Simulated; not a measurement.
**GaH₃ (triplet): the correlation ladder at scale of all distances = 1.529, cc-pVDZ**

How much of the correlation energy of GaH₃ (triplet) does each wave-function method recover here?

The runs use an electronic-structure code, Gaussian basis; cc-pVDZ, core rule «outside noble gas», up to 14 orbitals frozen.

Plan: UHF; CCSD(T) on ROHF; CCSD(T) on UHF; BCCD(T) on ROHF; CISD; CCSDT(Q) on ROHF; CCSDT(Q) on UHF; CASSCF and MRCISD+Q, 4 electrons in 4 orbitals; CASSCF and NEVPT2, 4 electrons in 4 orbitals; CASSCF and MRCISD+Q, 6 electrons in 7 orbitals; CASSCF and NEVPT2, 6 electrons in 7 orbitals; Full CI.

13 further runs of the same task are left out: 10 that didn't finish, 3 set aside as unsound or not needed.

**1. What is computed**

The geometry derives from a PBE0/def2-TZVP stationary point (not a proven minimum). All distances are scaled together. No spin-orbit coupling is included. The filled d shell of Ga may be among the frozen orbitals whatever the setting's name suggests; the logs give the count.

4 atoms, charge 0, spin multiplicity 3.

Atoms are counted from 1 here; the program's logs count them from 0.

No contacts short enough for the rule that draws bonds.

Geometry (Å):

```
Ga    0.0000    0.0424   -0.0699
H     0.0000   -2.2592   -0.8279
H     0.6199   -0.3366    2.8305
H    -0.6199   -0.3366    2.8305
```

In the tables R marks a restricted open-shell determinant and U an unrestricted one; 'pair' is the active space of 4 electrons in 4 orbitals; 'valence' is the active space of 6 electrons in 7 orbitals; energies count from the table's Hartree-Fock row.

**2. UHF**

The input, in.yaml:

```yaml
crystal:
  periodic: [false, false, false]
  atoms:
    - {symbol: Ga, position_ang: [0.000000, 0.042393, -0.069868]}
    - {symbol: H, position_ang: [0.000000, -2.259249, -0.827912]}
    - {symbol: H, position_ang: [0.619884, -0.336622, 2.830456]}
    - {symbol: H, position_ang: [-0.619884, -0.336622, 2.830456]}
basis:
  gaussian: {orbitals: cc-pVDZ}
magnetization: {spin_polarized: true, initial_magnetization: 2}
hamiltonian: {xc: hf}
output: {orbitals: {seedname: orbitals}}
```

On the command line:

```
dft run in.yaml --threads 1 --pin off --events-out ev --progress --plain --max-ram 2393MiB
```

Log:

```text
Functional definition: HF
  name "HF"
  cite "Fock, Z. Phys. 61, 126 (1930) doi:10.1007/BF01340294"
  parent pbe
  exchange = exact_x
  correlation = 0
455 factors; integrals over basis functions are off by at most 1.0e-3 eV
mean field evaluation 1: about -52372.8310 eV, gradient 7.1e0 eV
mean field evaluation 2: about -52372.8550 eV, gradient 7.1e0 eV
mean field evaluation 4: about -52374.5675 eV, gradient 2.7e0 eV
mean field evaluation 8: about -52375.0074 eV, gradient 1.2e-1 eV
mean field evaluation 16: about -52374.9927 eV, gradient 6.5e-1 eV
mean field evaluation 32: about -52374.6745 eV, gradient 2.6e0 eV
mean field evaluation 64: about -52373.7622 eV, gradient 5.3e0 eV
mean field evaluation 96: about -52374.7965 eV, gradient 6.8e-1 eV
mean field evaluation 128: about -52375.0082 eV, gradient 3.2e-2 eV
mean field evaluation 160: about -52374.7738 eV, gradient 9.6e-1 eV
mean field evaluation 192: about -52373.8566 eV, gradient 2.6e-1 eV
mean field evaluation 224: about -52371.0034 eV, gradient 8.6e0 eV
mean field evaluation 256: about -52375.0082 eV, gradient 1.1e-3 eV
mean field -52375.00947711 eV, -1924.7460972272 hartree, gradient 8.5e-6 eV, S^2 2.079816; 7 other end points of the search recorded, 0 dependent functions left out
reference -52375.00947711 eV, -1924.7460972272 hartree; 18, 16 occupied and 24, 26 virtual orbitals, 455 factors
Total energy: -52375.00947711 eV, -1924.7460972272 hartree
```

Run time: 1.6 s. Hardware: 1 thread of Arm Neoverse V2, shared host.

From the report: ⟨S²⟩ of the determinant 2.080 (pure triplet: 2.00).

**3. CCSD(T) on ROHF**

in.yaml: that of step 2 with these lines changed.

```diff
@@ -9,4 +9,3 @@
   gaussian: {orbitals: cc-pVDZ}
-magnetization: {spin_polarized: true, initial_magnetization: 2}
-hamiltonian: {xc: hf}
-output: {orbitals: {seedname: orbitals}}
+magnetization: {spin_polarized: false, initial_magnetization: 2}
+correlation: {method: ccsd_t, electrons: outside_noble_gas}
```

Same command.

Log, cut to the lines that bear on the results:

```text
Functional definition: HF
  name "HF"
  cite "Fock, Z. Phys. 61, 126 (1930) doi:10.1007/BF01340294"
  parent pbe
[...]
455 factors; integrals over basis functions are off by at most 1.0e-3 eV
[...]
mean field -52374.87286349 eV, -1924.7410767693 hartree, gradient 1.8e-6 eV, S^2 2.000000; 13 other end points of the search recorded, 0 dependent functions left out
[...]
determinant -52374.87286349 eV, -1924.7410767693 hartree, with singles and doubles -52377.57443865 eV, -1924.8403578254 hartree
determinant -52374.35210673 eV, -1924.7219393116 hartree, with singles and doubles -52377.11797687 eV, -1924.8235831644 hartree
determinant -52373.79679688 eV, -1924.7015320510 hartree, with singles and doubles -52376.43764488 eV, -1924.7985814248 hartree
determinant -52372.34387968 eV, -1924.6481383284 hartree, with singles and doubles -52374.51016845 eV, -1924.7277479726 hartree
determinant -52371.92525444 eV, -1924.6327541348 hartree, with singles and doubles -52374.68250864 eV, -1924.7340813577 hartree
determinant -52374.87286349 eV, -1924.7410767693 hartree, with singles and doubles -52377.57631508 eV, -1924.8404267827 hartree
determinant -52374.35210673 eV, -1924.7219393116 hartree, with singles and doubles -52377.12055546 eV, -1924.8236779257 hartree
14 core orbitals not correlated: weight in the atoms' cores, before any rotation towards them, 1.000 or more for the frozen orbitals, at most 0.000 for the correlated occupied ones
reference -52374.87286349 eV, -1924.7410767693 hartree; 4, 2 occupied and 24, 26 virtual orbitals, 455 factors
second order -1.79193172 eV of doubles, -0.05947269 eV of singles
cycle   1  -2.70345495 eV  change   -3.4e-6 eV  update   2.5e-6
perturbative correction -0.03201215 eV, -0.0011764246 hartree
Total energy: -52377.60833058 eV, -1924.8416033308 hartree
```

Run time: 3.5 s. Hardware: 1 thread of Arm Neoverse V2, shared host.

From the report: correlation -2.7355 eV; T1 0.038; largest double amplitude 0.11.

**4. CCSD(T) on UHF**

in.yaml: that of step 3 with these lines changed.

```diff
@@ -9,3 +9,3 @@
   gaussian: {orbitals: cc-pVDZ}
-magnetization: {spin_polarized: false, initial_magnetization: 2}
+magnetization: {spin_polarized: true, initial_magnetization: 2}
 correlation: {method: ccsd_t, electrons: outside_noble_gas}
```

The command is unchanged.

Log, cut to the lines that bear on the results:

```text
Functional definition: HF
  name "HF"
  cite "Fock, Z. Phys. 61, 126 (1930) doi:10.1007/BF01340294"
  parent pbe
[...]
455 factors; integrals over basis functions are off by at most 1.0e-3 eV
[...]
mean field -52375.00947711 eV, -1924.7460972272 hartree, gradient 2.5e-6 eV, S^2 2.079809; 19 other end points of the search recorded, 0 dependent functions left out
determinant -52375.00947711 eV, -1924.7460972272 hartree, with singles and doubles -52377.57883818 eV, -1924.8405195051 hartree
determinant -52374.50543182 eV, -1924.7275739047 hartree, with singles and doubles -52377.11999441 eV, -1924.8236573075 hartree
determinant -52374.47810660 eV, -1924.7265697212 hartree, with singles and doubles -52377.12373080 eV, -1924.8237946172 hartree
determinant -52373.85593064 eV, -1924.7037051765 hartree, with singles and doubles -52376.44072378 eV, -1924.7986945722 hartree
[...]
determinant -52374.50543182 eV, -1924.7275739047 hartree, with singles and doubles -52377.12704206 eV, -1924.8239163037 hartree
determinant -52374.47810660 eV, -1924.7265697212 hartree, with singles and doubles -52377.12767826 eV, -1924.8239396838 hartree
determinant -52375.00818353 eV, -1924.7460496892 hartree, with singles and doubles -52377.58002302 eV, -1924.8405630470 hartree
determinant -52375.00818353 eV, -1924.7460496892 hartree, with singles and doubles -52377.58290362 eV, -1924.8406689073 hartree
14 core orbitals not correlated: weight in the atoms' cores, before any rotation towards them, 1.000 or more for the frozen orbitals, at most 0.000 for the correlated occupied ones
reference -52375.00818353 eV, -1924.7460496892 hartree; 4, 2 occupied and 24, 26 virtual orbitals, 455 factors
second order -1.72945489 eV of doubles, -0.00000000 eV of singles
cycle   1  -2.57471892 eV  change    1.2e-6 eV  update   3.7e-6
perturbative correction -0.02992491 eV, -0.0010997201 hartree
Total energy: -52377.61282737 eV, -1924.8417685846 hartree
```

Wall time 6 s (1 thread of Arm Neoverse V2, shared host).

From the report: ⟨S²⟩ of the determinant 2.045 (pure triplet: 2.00); correlation -2.6046 eV; T1 0.022; largest double amplitude 0.10.

**5. BCCD(T) on ROHF**

in.yaml: that of step 4 with these lines changed.

```diff
@@ -9,3 +9,3 @@
   gaussian: {orbitals: cc-pVDZ}
-magnetization: {spin_polarized: true, initial_magnetization: 2}
-correlation: {method: ccsd_t, electrons: outside_noble_gas}
+magnetization: {spin_polarized: false, initial_magnetization: 2}
+correlation: {method: bccd_t, electrons: outside_noble_gas}
```

The command is unchanged.

Log, cut to the lines that bear on the results:

```text
Functional definition: HF
  name "HF"
  cite "Fock, Z. Phys. 61, 126 (1930) doi:10.1007/BF01340294"
  parent pbe
[...]
455 factors; integrals over basis functions are off by at most 1.0e-3 eV
[...]
mean field -52374.87286349 eV, -1924.7410767693 hartree, gradient 1.8e-6 eV, S^2 2.000000; 13 other end points of the search recorded, 0 dependent functions left out
[...]
determinant -52374.87286349 eV, -1924.7410767693 hartree, with singles and doubles -52377.57443865 eV, -1924.8403578254 hartree
determinant -52374.35210673 eV, -1924.7219393116 hartree, with singles and doubles -52377.11797687 eV, -1924.8235831644 hartree
determinant -52373.79679688 eV, -1924.7015320510 hartree, with singles and doubles -52376.43764488 eV, -1924.7985814248 hartree
determinant -52372.34387968 eV, -1924.6481383284 hartree, with singles and doubles -52374.51016845 eV, -1924.7277479726 hartree
determinant -52371.92525444 eV, -1924.6327541348 hartree, with singles and doubles -52374.68250864 eV, -1924.7340813577 hartree
determinant -52374.87286349 eV, -1924.7410767693 hartree, with singles and doubles -52377.57631508 eV, -1924.8404267827 hartree
determinant -52374.35210673 eV, -1924.7219393116 hartree, with singles and doubles -52377.12055546 eV, -1924.8236779257 hartree
14 core orbitals not correlated: weight in the atoms' cores, before any rotation towards them, 1.000 or more for the frozen orbitals, at most 0.000 for the correlated occupied ones
reference -52374.87286349 eV, -1924.7410767693 hartree; 4, 2 occupied and 24, 26 virtual orbitals, 455 factors
second order -1.79193172 eV of doubles, -0.05947269 eV of singles
cycle   1  -2.71192482 eV  change   -8.5e-3 eV  update   8.8e-3
[...]
cycle  11  -2.70397725 eV  change   -3.0e-6 eV  update   3.4e-6
perturbative correction -0.03137440 eV, -0.0011529879 hartree
Total energy: -52377.60821513 eV, -1924.8415990882 hartree
```

Wall time 3.8 s (1 thread of Arm Neoverse V2, shared host).

From the report: correlation -2.7354 eV; largest double amplitude 0.11.

**6. CISD**

in.yaml: that of step 5 with these lines changed.

```diff
@@ -10,2 +10,2 @@
 magnetization: {spin_polarized: false, initial_magnetization: 2}
-correlation: {method: bccd_t, electrons: outside_noble_gas}
+correlation: {active_space: {ras: {orbitals: [2, 2, 24], electrons: 6, max_holes: 2, max_particles: 2}, fixed_orbitals: true}}
```

The command is unchanged.

Log:

```text
Functional definition: HF
  name "HF"
  cite "Fock, Z. Phys. 61, 126 (1930) doi:10.1007/BF01340294"
  parent pbe
  exchange = exact_x
  correlation = 0
455 factors; integrals over basis functions are off by at most 1.0e-3 eV
mean field evaluation 1: about -52373.3343 eV, gradient 6.2e0 eV
mean field evaluation 2: about -52373.3541 eV, gradient 6.2e0 eV
mean field evaluation 4: about -52374.7244 eV, gradient 2.3e0 eV
mean field evaluation 8: about -52374.8718 eV, gradient 2.2e-1 eV
mean field evaluation 16: about -52374.1375 eV, gradient 3.2e0 eV
mean field evaluation 32: about -52374.3521 eV, gradient 1.5e-6 eV
mean field evaluation 64: about -52374.7806 eV, gradient 8.6e-1 eV
mean field evaluation 96: about -52374.8683 eV, gradient 6.5e-1 eV
mean field -52374.87286349 eV, -1924.7410767693 hartree, gradient 1.8e-6 eV, S^2 2.000000; 11 other end points of the search recorded, 0 dependent functions left out
reference -52374.87286349 eV, -1924.7410767693 hartree; 18, 16 occupied and 24, 26 virtual orbitals, 455 factors
state -52377.43925027 eV, -1924.8353897439 hartree
Total energy: -52377.43925027 eV, -1924.8353897439 hartree
```

Wall time 1.2 s (1 thread of Arm Neoverse V2, shared host).

From the report: 11,676 determinants.

**7. CCSDT(Q) on ROHF**

in.yaml: that of step 6 with these lines changed.

```diff
@@ -10,2 +10,2 @@
 magnetization: {spin_polarized: false, initial_magnetization: 2}
-correlation: {active_space: {ras: {orbitals: [2, 2, 24], electrons: 6, max_holes: 2, max_particles: 2}, fixed_orbitals: true}}
+correlation: {method: ccsdt_q, electrons: outside_noble_gas}
```

Same command.

Log, cut to the lines that bear on the results:

```text
Functional definition: HF
  name "HF"
  cite "Fock, Z. Phys. 61, 126 (1930) doi:10.1007/BF01340294"
  parent pbe
[...]
789 factors; integrals over basis functions are off by at most 1.8e-7 eV
[...]
mean field -52374.87290514 eV, -1924.7410782999 hartree, gradient 2.2e-6 eV, S^2 2.000000; 13 other end points of the search recorded, 0 dependent functions left out
[...]
determinant -52374.87290514 eV, -1924.7410782999 hartree, with singles and doubles -52377.57448766 eV, -1924.8403596264 hartree
determinant -52374.35215012 eV, -1924.7219409060 hartree, with singles and doubles -52377.11802431 eV, -1924.8235849076 hartree
determinant -52373.79686187 eV, -1924.7015344391 hartree, with singles and doubles -52376.43770754 eV, -1924.7985837276 hartree
determinant -52372.34393612 eV, -1924.6481404027 hartree, with singles and doubles -52374.51023194 eV, -1924.7277503059 hartree
determinant -52371.92530046 eV, -1924.6327558258 hartree, with singles and doubles -52374.68248646 eV, -1924.7340805426 hartree
determinant -52374.87290514 eV, -1924.7410782999 hartree, with singles and doubles -52377.57636347 eV, -1924.8404285613 hartree
determinant -52374.35215012 eV, -1924.7219409060 hartree, with singles and doubles -52377.12060157 eV, -1924.8236796203 hartree
14 core orbitals not correlated: weight in the atoms' cores, before any rotation towards them, 1.000 or more for the frozen orbitals, at most 0.000 for the correlated occupied ones
reference -52374.87290514 eV, -1924.7410782999 hartree; 4, 2 occupied and 24, 26 virtual orbitals, 789 factors
second order -1.79195145 eV of doubles, -0.05947190 eV of singles
cycle   1  -2.35470785 eV  change   -5.0e-1 eV  update   7.9e-2
[...]
cycle  22  -2.74898125 eV  change    2.8e-7 eV  update   2.7e-7
perturbative correction -0.00076775 eV, -0.0000282144 hartree
Total energy: -52377.62265414 eV, -1924.8421297119 hartree
```

Wall time 7.5 s (1 thread of Arm Neoverse V2, shared host).

From the report: correlation -2.7497 eV; T1 0.039; largest double amplitude 0.11.

**8. CCSDT(Q) on UHF**

in.yaml: that of step 7 with these lines changed.

```diff
@@ -9,3 +9,3 @@
   gaussian: {orbitals: cc-pVDZ}
-magnetization: {spin_polarized: false, initial_magnetization: 2}
+magnetization: {spin_polarized: true, initial_magnetization: 2}
 correlation: {method: ccsdt_q, electrons: outside_noble_gas}
```

The command is unchanged.

Log, cut to the lines that bear on the results:

```text
Functional definition: HF
  name "HF"
  cite "Fock, Z. Phys. 61, 126 (1930) doi:10.1007/BF01340294"
  parent pbe
[...]
789 factors; integrals over basis functions are off by at most 1.8e-7 eV
[...]
mean field -52375.00951738 eV, -1924.7460987073 hartree, gradient 2.7e-6 eV, S^2 2.079827; 19 other end points of the search recorded, 0 dependent functions left out
determinant -52375.00951738 eV, -1924.7460987073 hartree, with singles and doubles -52377.57888756 eV, -1924.8405213199 hartree
determinant -52374.50547508 eV, -1924.7275754942 hartree, with singles and doubles -52377.12004394 eV, -1924.8236591277 hartree
determinant -52374.47814778 eV, -1924.7265712344 hartree, with singles and doubles -52377.12377912 eV, -1924.8237963930 hartree
determinant -52373.85599835 eV, -1924.7037076648 hartree, with singles and doubles -52376.44079190 eV, -1924.7986970757 hartree
[...]
determinant -52374.47814778 eV, -1924.7265712344 hartree, with singles and doubles -52377.12772434 eV, -1924.8239413771 hartree
determinant -52375.00822239 eV, -1924.7460511172 hartree, with singles and doubles -52377.58007291 eV, -1924.8405648807 hartree
determinant -52375.00822239 eV, -1924.7460511172 hartree, with singles and doubles -52377.58295181 eV, -1924.8406706782 hartree
14 core orbitals not correlated: weight in the atoms' cores, before any rotation towards them, 1.000 or more for the frozen orbitals, at most 0.000 for the correlated occupied ones
reference -52375.00822239 eV, -1924.7460511172 hartree; 4, 2 occupied and 24, 26 virtual orbitals, 789 factors
second order -1.72947731 eV of doubles, -0.00000000 eV of singles
cycle   1  -2.21622628 eV  change   -4.9e-1 eV  update   7.8e-2
[...]
cycle  21  -2.61786180 eV  change   -1.9e-7 eV  update   5.7e-7
perturbative correction -0.00073952 eV, -0.0000271770 hartree
Total energy: -52377.62682371 eV, -1924.8422829408 hartree
```

Wall time 11 s (1 thread of Arm Neoverse V2, shared host).

From the report: ⟨S²⟩ of the determinant 2.045 (pure triplet: 2.00); correlation -2.6186 eV; T1 0.023; largest double amplitude 0.10.

**9. CASSCF and MRCISD+Q, 4 electrons in 4 orbitals**

in.yaml: that of step 8 with these lines changed.

```diff
@@ -9,3 +9,3 @@
   gaussian: {orbitals: cc-pVDZ}
-magnetization: {spin_polarized: true, initial_magnetization: 2}
-correlation: {method: ccsdt_q, electrons: outside_noble_gas}
+magnetization: {spin_polarized: false, initial_magnetization: 2}
+correlation: {method: fic_mrcisd_q, electrons: outside_noble_gas, active_space: {window: {electrons: 4, orbitals: 4}}}
```

The command is unchanged.

Log, cut to the lines that bear on the results:

```text
Functional definition: HF
  name "HF"
  cite "Fock, Z. Phys. 61, 126 (1930) doi:10.1007/BF01340294"
  parent pbe
[...]
455 factors; integrals over basis functions are off by at most 1.0e-3 eV
[...]
mean field -52374.87286349 eV, -1924.7410767693 hartree, gradient 1.8e-6 eV, S^2 2.000000; 11 other end points of the search recorded, 0 dependent functions left out
reference -52374.87286349 eV, -1924.7410767693 hartree; 18, 16 occupied and 24, 26 virtual orbitals, 455 factors
state -52375.86598296 eV, -1924.7775732366 hartree
contracted CI cycle   1: correlation 0.00000000 eV, 0.0000000000 hartree, residual 7.38e0 eV
contracted CI cycle   2: correlation -1.56949207 eV, -0.0576777696 hartree, residual 1.51e0 eV
contracted CI cycle   3: correlation -1.64677851 eV, -0.0605179940 hartree, residual 6.60e-1 eV
contracted CI cycle   4: correlation -1.66335717 eV, -0.0611272485 hartree, residual 2.67e-1 eV
contracted CI cycle   5: correlation -1.66783983 eV, -0.0612919831 hartree, residual 1.67e-1 eV
contracted CI cycle   6: correlation -1.66902173 eV, -0.0613354174 hartree, residual 7.85e-2 eV
contracted CI cycle   7: correlation -1.66921696 eV, -0.0613425920 hartree, residual 2.55e-2 eV
contracted CI cycle   8: correlation -1.66923542 eV, -0.0613432702 hartree, residual 7.55e-3 eV
contracted CI cycle   9: correlation -1.66923696 eV, -0.0613433267 hartree, residual 2.50e-3 eV
contracted CI cycle  10: correlation -1.66923713 eV, -0.0613433329 hartree, residual 8.54e-4 eV
state -52375.86598296 eV, -1924.7775732366 hartree; corrected -52377.67082498 eV, -1924.8438999577 hartree
Total energy: -52377.67082498 eV, -1924.8438999577 hartree
```

Run time: 1.8 s. Hardware: 1 thread of Arm Neoverse V2, shared host.

From the report: 16 determinants; active occupations 1.90, 1.00, 1.00, 0.10.

**10. CASSCF and NEVPT2, 4 electrons in 4 orbitals**

in.yaml: that of step 9 with these lines changed.

```diff
@@ -10,2 +10,2 @@
 magnetization: {spin_polarized: false, initial_magnetization: 2}
-correlation: {method: fic_mrcisd_q, electrons: outside_noble_gas, active_space: {window: {electrons: 4, orbitals: 4}}}
+correlation: {method: sc_nevpt2, electrons: outside_noble_gas, active_space: {window: {electrons: 4, orbitals: 4}}}
```

Same command.

Log, cut to the lines that bear on the results:

```text
Functional definition: HF
  name "HF"
  cite "Fock, Z. Phys. 61, 126 (1930) doi:10.1007/BF01340294"
  parent pbe
[...]
455 factors; integrals over basis functions are off by at most 1.0e-3 eV
[...]
mean field -52374.87286349 eV, -1924.7410767693 hartree, gradient 1.8e-6 eV, S^2 2.000000; 11 other end points of the search recorded, 0 dependent functions left out
reference -52374.87286349 eV, -1924.7410767693 hartree; 18, 16 occupied and 24, 26 virtual orbitals, 455 factors
state -52375.86598296 eV, -1924.7775732366 hartree
state -52375.86598296 eV, -1924.7775732366 hartree; corrected -52377.02896203 eV, -1924.8203119294 hartree
Total energy: -52377.02896203 eV, -1924.8203119294 hartree
```

It took 1.6 s on 1 thread of Arm Neoverse V2, shared host.

From the report: 16 determinants; active occupations 1.90, 1.00, 1.00, 0.10.

(Part 1 of 2 ends here.)
